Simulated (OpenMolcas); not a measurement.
# Th³⁺ among point charges: CASSCF and CASPT2 levels and susceptibility

Aim: the splitting of the states of Th³⁺ in the field of 2 point charges, its lowest levels with spin-orbit coupling and its magnetic susceptibility.

Method: state-averaged CASSCF and CASPT2, spin-orbit coupling by RASSI with atomic mean-field integrals. Code: OpenMolcas 26.06.

## Step 1: The system

```
Species                           : Th³⁺ (thorium, Z = 90, 87 electrons)
Basis                             : ANO-RCC-VDZP [8s7p5d3f1g], 84 functions
Scalar Hamiltonian                : DKH2, point nucleus
Inactive shells                   : 1s 2s 2p 3s 3p 3d 4s 4p 4d 4f 5s 5p 5d 6s 6p
Active space                      : 1 electron in 7 orbitals (5f)
Some configurations of this space : 5f
Orbitals                          : optimised for the highest spin of each parity, averaged over all roots
```

The outer shells:

5f
```
5f [↑ ][  ][  ][  ][  ][  ][  ]
```

The ion sits among 2 point charges of -1 e arranged as a linear pair (D∞h), 3.05 Å from the ion.

Each step is its own input file, run in one work folder so that later steps find the files of earlier ones. Labels, J, g values, rates, χT and fits are worked out afterwards by a script from the matrices that RASSI stores. The input lists half of the charges; inversion (Group=XYZ) makes the rest.

## Step 2: Basis and integrals

File a.inp:

```
&GATEWAY
Coord
1

Th 0.0 0.0 0.0
Basis=ANO-RCC-VDZP
Group=XYZ
NoMove
AngMom=0.0 0.0 0.0
AMFI
XField
1 Angstrom 0
0.000000 0.000000 3.050000 -1.000000
&SEWARD
```

Started as:

```
$ OMP_NUM_THREADS=1 MOLCAS_MEM=2252 MOLCAS_PROJECT=a pymolcas a.inp > a.log
```

Standard output:

```text
Basis set label: TH.ANO-RCC...8S7P5D3F1G.

      Electronic valence basis set:
      ------------------
      Associated Effective Charge  90.000000 au
      Associated Actual Charge     90.000000 au
      Nuclear Model: Point charge

      Shell  nPrim  nBasis  Cartesian Spherical Contaminant
         s      27       8        X
         p      24       7        X
         d      18       5                 X
         f      14       3                 X
         g       6       1                 X
                  Relativistic Douglas-Kroll-Hess integrals:
                    - DKH order of Hamiltonian: 2
                    - DKH order of Properties : 0
                  Atomic mean-field integrals
```

## Step 3: Reference wave functions, doublets of odd parity, 7 roots

File a.inp:

```
&RASSCF
FileOrb=start.orb
Symmetry=2
Spin=2
nActEl=1 0 0
Inactive=21 22
Ras2=0 7
CIRoot=7 7 1
SDav=7
CIMx=300
Iter=120 100
PrWF=0.3
OrbListing=Nothing
MaxOrb=0
>>> COPY $Project.JobIph JOB001
```

Started as:

```
$ OMP_NUM_THREADS=1 MOLCAS_MEM=2252 MOLCAS_PROJECT=a pymolcas a.inp > a.log
```

start.orb holds the contracted functions of the basis, ordered by shell, or the orbitals of the step before.

Standard output, shortened:

```text
[...]
      Number of active orbitals                  7
[...]
      Spin quantum number                      0.5
[...]
      Active orbitals                            0   7
[...]
      Number of CSFs                             7
      Number of root(s) required                 7
[...]
      Convergence after 16 iterations
[...]
      Natural orbitals and occupation numbers for root  1
      sym 2:   1.000000   0.000000  -0.000000   0.000000   0.000000  -0.000000  -0.000000
      Natural orbitals and occupation numbers for root  2
      sym 2:   0.000000   0.000000   0.000000   0.000000   0.000000  -0.000000   1.000000
      Natural orbitals and occupation numbers for root  3
      sym 2:  -0.000000  -0.000000  -0.000000   0.000000  -0.000000   1.000000   0.000000
::    RASSCF root number  1 Total energy: -26420.20157285
::    RASSCF root number  2 Total energy: -26420.20157285
::    RASSCF root number  3 Total energy: -26420.18729879
::    RASSCF root number  4 Total energy: -26420.18729879
::    RASSCF root number  5 Total energy: -26420.17570162
::    RASSCF root number  6 Total energy: -26420.17570162
::    RASSCF root number  7 Total energy: -26420.16984494
```

## Step 4: RASSI: spin-orbit coupling between the states

File a.inp:

```
&RASSI
NrOfJobIphs=1 7
1 2 3 4 5 6 7
IphNames
JOB001
EJob
SpinOrbit
DIPRint=1.0
SOCoupling=1000.0
Subsets=2
Property=9
'ANGMOM' 1 'ANGMOM' 2 'ANGMOM' 3 'MLTPL  1' 1 'MLTPL  1' 2 'MLTPL  1' 3
'AMFI' 1 'AMFI' 2 'AMFI' 3
SOProperty=3
'ANGMOM' 1 'ANGMOM' 2 'ANGMOM' 3
```

Standard output, shortened:

```text
SPIN-FREE ENERGIES:
  (Shifted by EMIN (a.u.) =     -26420.2015728455)
 SF State       Relative EMIN(au)   Rel lowest level(eV)    D:o, cm**(-1)      L_eff
     1             0.0000000000        0.0000000000              0.0000         3.0
     2             0.0000000000        0.0000000000              0.0000         3.0
     3             0.0142740589        0.3884169288           3132.7938         3.0
     4             0.0142740589        0.3884169288           3132.7938         3.0
     5             0.0258712223        0.7039918232           5678.0770         2.9
     6             0.0258712223        0.7039918232           5678.0770         2.9
     7             0.0317279083        0.8633603670           6963.4710         2.9
     Dipole printing threshold changed to   1.00000000E+00
Eigenvalues of complex Hamiltonian:
   -----------------------------------
  (Shifted by EMIN (a.u.) =     -26420.2015728455)
 SO State       Relative EMIN(au)   Rel lowest level(eV)    D:o, cm**(-1)     J-value
     1            -0.0023282365        0.0000000000              0.0000         1.3
     2            -0.0023282365        0.0000000000              0.0000         1.3
     3             0.0021569239        0.1220474334            984.3789         1.4
     4             0.0021569239        0.1220474334            984.3789         1.4
     5             0.0125187150        0.4040061333           3258.5292         2.3
     6             0.0125187150        0.4040061333           3258.5292         2.3
     7             0.0158777724        0.4954107394           3995.7571         2.5
     8             0.0158777724        0.4954107394           3995.7571         2.5
     9             0.0224268214        0.6736194419           5433.1072         2.5
    10             0.0224268214        0.6736194419           5433.1072         2.5
    11             0.0278855396        0.8221587318           6631.1574         3.0
[...]
```

These steps took 2.7 s in all on 1 thread of Arm Neoverse V2, shared host.

Spin-free states, with their symmetry labels:

```
 state  degeneracy  E (cm-1)  free-ion L (%)
  2Phi           2         0         F (100)
2Delta           2      3133         F (100)
   2Pi           2      5678         F (100)
2Sigma           1      6963         F (100)
```

With spin-orbit coupling:

```
E (cm-1)  Degeneracy  2S+1     J  abs mJ (%)               g
     0.0           2     2  2.59   5/2 (100)  0.00 0.00 4.02
   984.4           2     2  3.50   7/2 (100)  0.00 0.00 8.00
    3259           2     2  2.65   3/2 (100)  0.00 0.00 2.04
    3996           2     2  3.40   5/2 (100)  0.00 0.00 5.98
    5433           2     2  2.51   1/2 (100)  0.32 2.13 2.13
    6631           2     2  3.27   3/2 (100)  0.00 0.00 3.96
    7859           2     2  3.31   1/2 (100)  1.68 4.13 4.13
```

Principal g values are given for doublets only; a zero marks a field direction without first-order Zeeman splitting.

Powder χT (cm³ K/mol): 0.51 at 2 K, 0.51 at 5 K, 0.51 at 10 K, 0.51 at 20 K, 0.52 at 50 K, 0.55 at 100 K, 0.57 at 150 K, 0.59 at 200 K, 0.61 at 250 K, 0.64 at 300 K.

## Step 5: CASPT2: IPEA 0.25, imaginary shift 0.1 (closed shells correlated: 6s 6p)

File a.inp:

```
>>> COPY JOB001 $Project.JobIph
&CASPT2
Multistate=7 1 2 3 4 5 6 7
NoMult
Frozen=20 19
IPEA=0.25
Imaginary=0.1
MaxIter=60
WThr=0.0 0.3 0.05
PrWF=0.5
NoMix
```

Started as:

```
$ OMP_NUM_THREADS=1 MOLCAS_MEM=2252 MOLCAS_PROJECT=a pymolcas a.inp > a.log
```

Standard output:

```text
Orbital specifications:
      -----------------------

      Symmetry species                           1   2
                                                ag  au
      Frozen orbitals                           20  19
      Inactive orbitals                          1   3
      Active orbitals                            0   7
      Secondary orbitals                        21  13
      Deleted orbitals                           0   0
      Number of basis functions                 42  42
Type of calculation                        SS-CASPT2
      Fock operator                              state-specific
      IPEA shift                                 0.25
      Real shift                                 0.00
      Imaginary shift                            0.10
      The input orbitals will be transformed to quasi-canonical
Reference energy:      -26420.2015728455
      E2 (Non-variational):      -0.1664283438
      Shift correction:          -0.0002166462
      E2 (Variational):          -0.1666449900
      Total energy:          -26420.3682178355
      Residual norm:              0.0000005213
      Reference weight:           0.94673
      Contributions to the CASPT2 correlation energy
      Active & Virtual Only:         -0.0000000002
      One Inactive Excited:          -0.0387236226
      Two Inactive Excited:          -0.1277047210
Reference energy:      -26420.2015728455
      E2 (Non-variational):      -0.1664283438
      Shift correction:          -0.0002166462
      E2 (Variational):          -0.1666449900
      Total energy:          -26420.3682178355
      Residual norm:              0.0000005213
      Reference weight:           0.94673
      Contributions to the CASPT2 correlation energy
      Active & Virtual Only:         -0.0000000002
      One Inactive Excited:          -0.0387236226
      Two Inactive Excited:          -0.1277047210
::    CASPT2 Root  1     Total energy: -26420.36821784
::    CASPT2 Root  2     Total energy: -26420.36821784
::    CASPT2 Root  3     Total energy: -26420.35420329
::    CASPT2 Root  4     Total energy: -26420.35421206
::    CASPT2 Root  5     Total energy: -26420.34253916
::    CASPT2 Root  6     Total energy: -26420.34253925
::    CASPT2 Root  7     Total energy: -26420.33603926
```

This run: 1.4 s of run time, 1 thread of Arm Neoverse V2, shared host.

SS-CASPT2: lowest energy less the reference's lowest, -0.1666 hartree; reference weights 0.946 to 0.947.

States without spin-orbit coupling:

```
 state  degeneracy  E (cm-1)  free-ion L (%)
  2Phi           2         0         F (100)
2Delta           2      3075         F (100)
   2Pi           2      5636         F (100)
2Sigma           1      7062         F (100)
```

With spin-orbit coupling:

```csv
E (cm-1),Degeneracy,2S+1,J,abs mJ (%),g
0,2,2,2.59,5/2 (100),0.00 0.00 4.02
980,2,2,3.50,7/2 (100),0.00 0.00 8.00
3200,2,2,2.65,3/2 (100),0.00 0.00 2.04
3940,2,2,3.40,5/2 (100),0.00 0.00 5.98
5410,2,2,2.52,1/2 (100),0.29 2.06 2.06
6590,2,2,3.27,3/2 (100),0.00 0.00 3.96
7940,2,2,3.30,1/2 (100),1.71 4.06 4.06
```

Powder χT (cm³ K/mol): 0.51 at 2 K, 0.51 at 5 K, 0.51 at 10 K, 0.51 at 20 K, 0.52 at 50 K, 0.55 at 100 K, 0.57 at 150 K, 0.59 at 200 K, 0.61 at 250 K, 0.64 at 300 K.

## Step 6: The methods side by side

A. CASSCF
B. SS-CASPT2, IPEA 0.25, imaginary shift 0.1 (closed shells correlated: 6s 6p)

```
method  ground state  first state of that spin (cm-1)  first gap with spin-orbit (cm-1)  χT at 300 K
     A          2Phi                      2Delta 3133                             984.4         0.64
     B          2Phi                      2Delta 3075                             984.9         0.64
```

## Step 7: Outcome

| quantity | value |
| --- | --- |
| method | SS-CASPT2, IPEA 0.25, imaginary shift 0.1 (closed shells correlated: 6s 6p) |
| spin-free ground state | 2Phi, 2-fold in its orbital part |
| first state of the same spin within the active space | 2Delta at 3070 cm⁻¹ |
| lowest level | 2-fold, g = 0.00, 0.00, 4.02 |
| next level | 984.9 cm⁻¹ |
| χT at 300 K | 0.64 cm³ K/mol |
| effective moment at 300 K | 2.26 μB |

Cost by method:

```
                                              method  time of its own steps  time with the reference
                                           A. CASSCF                  2.7 s                    2.7 s
B. SS-CASPT2, IPEA 0.25, imaginary shift 0.1, +6s 6p                  1.4 s                    4.1 s
```

Times are of one thread on a shared host.

**Reading.** The spin-free ground state (2Phi) comes to 100 % from free-ion F terms and keeps the highest spin of the shell. Point charges carry no covalency, so the field is a model and not that of real ligands.
